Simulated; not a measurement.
**InGa3N4: a N vacancy**

What does a N vacancy do to the electrons of InGa3N4? The defect is relaxed in a supercell and its densities are compared with the perfect crystal's.

Computed with an electronic-structure code (DFT PBE, scalar-relativistic, plane waves, PAW, unless a step's input says otherwise).

## 1. The starting structure

The structure is trigonal, space group P3m1 (No. 156). Conventional cell: a = 3.306 Å, b = 3.306 Å, c = 10.825 Å, α = 90.00°, β = 90.00°, γ = 120.00°. In (site symmetry 3m) is surrounded by 4 N at 2.10 to 2.20 Å. Ga (site symmetry 3m) is surrounded by 4 N at 1.94 to 2.01 Å. Ga (site symmetry 3m) has 4 N at 1.97 to 2.01 Å as nearest neighbours. N (site symmetry 3m) is surrounded by 1 Ga at 1.94 Å and 3 In at 2.10 Å. N (site symmetry 3m) has 4 Ga at 1.97 to 2.01 Å as nearest neighbours. N (site symmetry 3m) is surrounded by 3 Ga at 2.01 Å and 1 In at 2.20 Å.

Coordinates:

```cif
data_structure
_symmetry_space_group_name_H-M 'P 1'
_symmetry_Int_Tables_number 1
_cell_length_a 6.6112
_cell_length_b 6.6112
_cell_length_c 10.8252
_cell_angle_alpha 90.000
_cell_angle_beta 90.000
_cell_angle_gamma 120.000
_cell_volume 409.76
loop_
_atom_site_label
_atom_site_type_symbol
_atom_site_fract_x
_atom_site_fract_y
_atom_site_fract_z
_atom_site_occupancy
In1 In 0.00000 0.00000 0.99853 1
In2 In 0.00000 0.50000 0.99853 1
In3 In 0.50000 0.00000 0.99853 1
In4 In 0.50000 0.50000 0.99853 1
Ga1 Ga 0.33333 0.16667 0.25949 1
Ga2 Ga 0.33333 0.66667 0.25949 1
Ga3 Ga 0.83333 0.16667 0.25949 1
Ga4 Ga 0.83333 0.66667 0.25949 1
Ga5 Ga 0.33333 0.16667 0.73801 1
Ga6 Ga 0.33333 0.66667 0.73801 1
Ga7 Ga 0.83333 0.16667 0.73801 1
Ga8 Ga 0.83333 0.66667 0.73801 1
Ga9 Ga 0.00000 0.00000 0.49822 1
Ga10 Ga 0.00000 0.50000 0.49822 1
Ga11 Ga 0.50000 0.00000 0.49822 1
Ga12 Ga 0.50000 0.50000 0.49822 1
N1 N 0.33333 0.16667 0.07996 1
N2 N 0.33333 0.66667 0.07996 1
N3 N 0.83333 0.16667 0.07996 1
N4 N 0.83333 0.66667 0.07996 1
N5 N 0.33333 0.16667 0.55597 1
N6 N 0.33333 0.66667 0.55597 1
N7 N 0.83333 0.16667 0.55597 1
N8 N 0.83333 0.66667 0.55597 1
N9 N 0.00000 0.00000 0.31644 1
N10 N 0.00000 0.50000 0.31644 1
N11 N 0.50000 0.00000 0.31644 1
N12 N 0.50000 0.50000 0.31644 1
N13 N 0.00000 0.00000 0.79518 1
N14 N 0.00000 0.50000 0.79518 1
N15 N 0.50000 0.00000 0.79518 1
N16 N 0.50000 0.50000 0.79518 1
```

The runs take a perfect supercell of 32 atoms; the defect goes to fractional position (0.333, 0.167, 0.080).

## 2. The perfect supercell

Contents of input.yaml:

```yaml
crystal:
  lattice:
    - [6.611212, 0.0, 0.0]
    - [-3.305606, 5.725478, 0.0]
    - [0.0, 0.0, 10.825164]
  atoms:
    - { symbol: In, position: [0.0, 0.0, 0.998534] }
    - { symbol: In, position: [0.0, 0.5, 0.998534] }
    - { symbol: In, position: [0.5, 0.0, 0.998534] }
    - { symbol: In, position: [0.5, 0.5, 0.998534] }
    - { symbol: Ga, position: [0.333333, 0.166667, 0.259491] }
    - { symbol: Ga, position: [0.333333, 0.666667, 0.259491] }
    - { symbol: Ga, position: [0.833333, 0.166667, 0.259491] }
    - { symbol: Ga, position: [0.833333, 0.666667, 0.259491] }
    - { symbol: Ga, position: [0.333333, 0.166667, 0.738009] }
    - { symbol: Ga, position: [0.333333, 0.666667, 0.738009] }
    - { symbol: Ga, position: [0.833333, 0.166667, 0.738009] }
    - { symbol: Ga, position: [0.833333, 0.666667, 0.738009] }
    - { symbol: Ga, position: [0.0, 0.0, 0.498224] }
    - { symbol: Ga, position: [0.0, 0.5, 0.498224] }
    - { symbol: Ga, position: [0.5, 0.0, 0.498224] }
    - { symbol: Ga, position: [0.5, 0.5, 0.498224] }
    - { symbol: "N", position: [0.333333, 0.166667, 0.079963] }
    - { symbol: "N", position: [0.333333, 0.666667, 0.079963] }
    - { symbol: "N", position: [0.833333, 0.166667, 0.079963] }
    - { symbol: "N", position: [0.833333, 0.666667, 0.079963] }
    - { symbol: "N", position: [0.333333, 0.166667, 0.555965] }
    - { symbol: "N", position: [0.333333, 0.666667, 0.555965] }
    - { symbol: "N", position: [0.833333, 0.166667, 0.555965] }
    - { symbol: "N", position: [0.833333, 0.666667, 0.555965] }
    - { symbol: "N", position: [0.0, 0.0, 0.316436] }
    - { symbol: "N", position: [0.0, 0.5, 0.316436] }
    - { symbol: "N", position: [0.5, 0.0, 0.316436] }
    - { symbol: "N", position: [0.5, 0.5, 0.316436] }
    - { symbol: "N", position: [0.0, 0.0, 0.795179] }
    - { symbol: "N", position: [0.0, 0.5, 0.795179] }
    - { symbol: "N", position: [0.5, 0.0, 0.795179] }
    - { symbol: "N", position: [0.5, 0.5, 0.795179] }
basis:
  ecutwfc: 420
  fft_grid_basis: typed
kpoints:
  mp_grid: { grid: [3, 3, 1] }
hamiltonian:
  xc: pbe
  pseudopotentials: { kind: paw }
scf:
  occupations: { method: gaussian, width: 0.05 }
output:
  forces: true
  stress: false
  eigenvalues: true
  bader: false
  write_density: true
  volumetric_format: npy
```

On the command line:

```bash
> dft run input.yaml --threads 4 --pin off --max-ram 10240MiB --backend cpu --events-out ev --progress --plain --runs-dir out
```

The program printed, shortened:

```text
Warning: the atoms were moved onto the symmetric positions of the space group found under crystal.symmetry.tolerance 1.0e-5 (fractional; no operation is sought that the atoms, as they stand in a round, miss by more than twice it, and no atom is moved by as much as it), and the run uses [...]
Warning: RAYON_NUM_THREADS=4 ignored (pool sized by the plan → 4); use --threads N
[...]
Pseudopotentials: kind: paw
Pseudopotential: In, paw, valence charge 13, recommended cutoff 420 eV (normal), In.paw
Pseudopotential: Ga, paw, valence charge 13, recommended cutoff 420 eV (normal), Ga.paw
Pseudopotential: N, paw, valence charge 5, recommended cutoff 420 eV (normal), N.paw
Functional definition: PBE
[...]
Crystal: 32 atoms, lattice volume = 409.758 Å³
[...]
k-points: 3 of 9 (time reversal used)
[...]
SCF iter   1: F=—  HF=-73939.606411 eV  |F-HF|=—  |Δ(HF+E_count)|=         —  Δρ=2.21e-3  dr2=3.22e-2  ethr=1.77e-3  ⟨swp⟩=6.0  Hψ=1930  notcnv=0  defer=2
[...]
SCF iter   8: F=-73939.604526 eV  HF=-73939.604526 eV  |F-HF|=4.37e-11  |Δ(HF+E_count)|=   2.72e-7  Δρ=3.16e-6  dr2=3.68e-8  ethr=3.47e-11  ⟨swp⟩=9.3  Hψ=2111  notcnv=0
[...]
SCF converged after 8 iterations
Free energy (F): -73939.604526 eV
[...]
E sigma→0 (E₀):  -73939.604526 eV
Fermi energy:    9.785582 eV
[...]
--- Forces (eV/Å), atoms counted from 1 ---
  atom   1  In     0.00000000    -0.00000000    -0.00946990
  atom   2  In     0.00000000    -0.00000000    -0.00946990
  atom   3  In    -0.00000000    -0.00000000    -0.00946990
  atom   4  In    -0.00000000    -0.00000000    -0.00946990
  atom   5  Ga     0.00000000     0.00000000    -0.02274695
  atom   6  Ga     0.00000000     0.00000000    -0.02274695
  atom   7  Ga    -0.00000000     0.00000000    -0.02274695
  atom   8  Ga     0.00000000     0.00000000    -0.02274695
[...]
--- Band table (eV) ---
[...]
```

Wall time 11 s (4 threads of Arm Neoverse N1, shared host); peak memory 1.2 GiB.

(Part 1 of 3 ends here.)
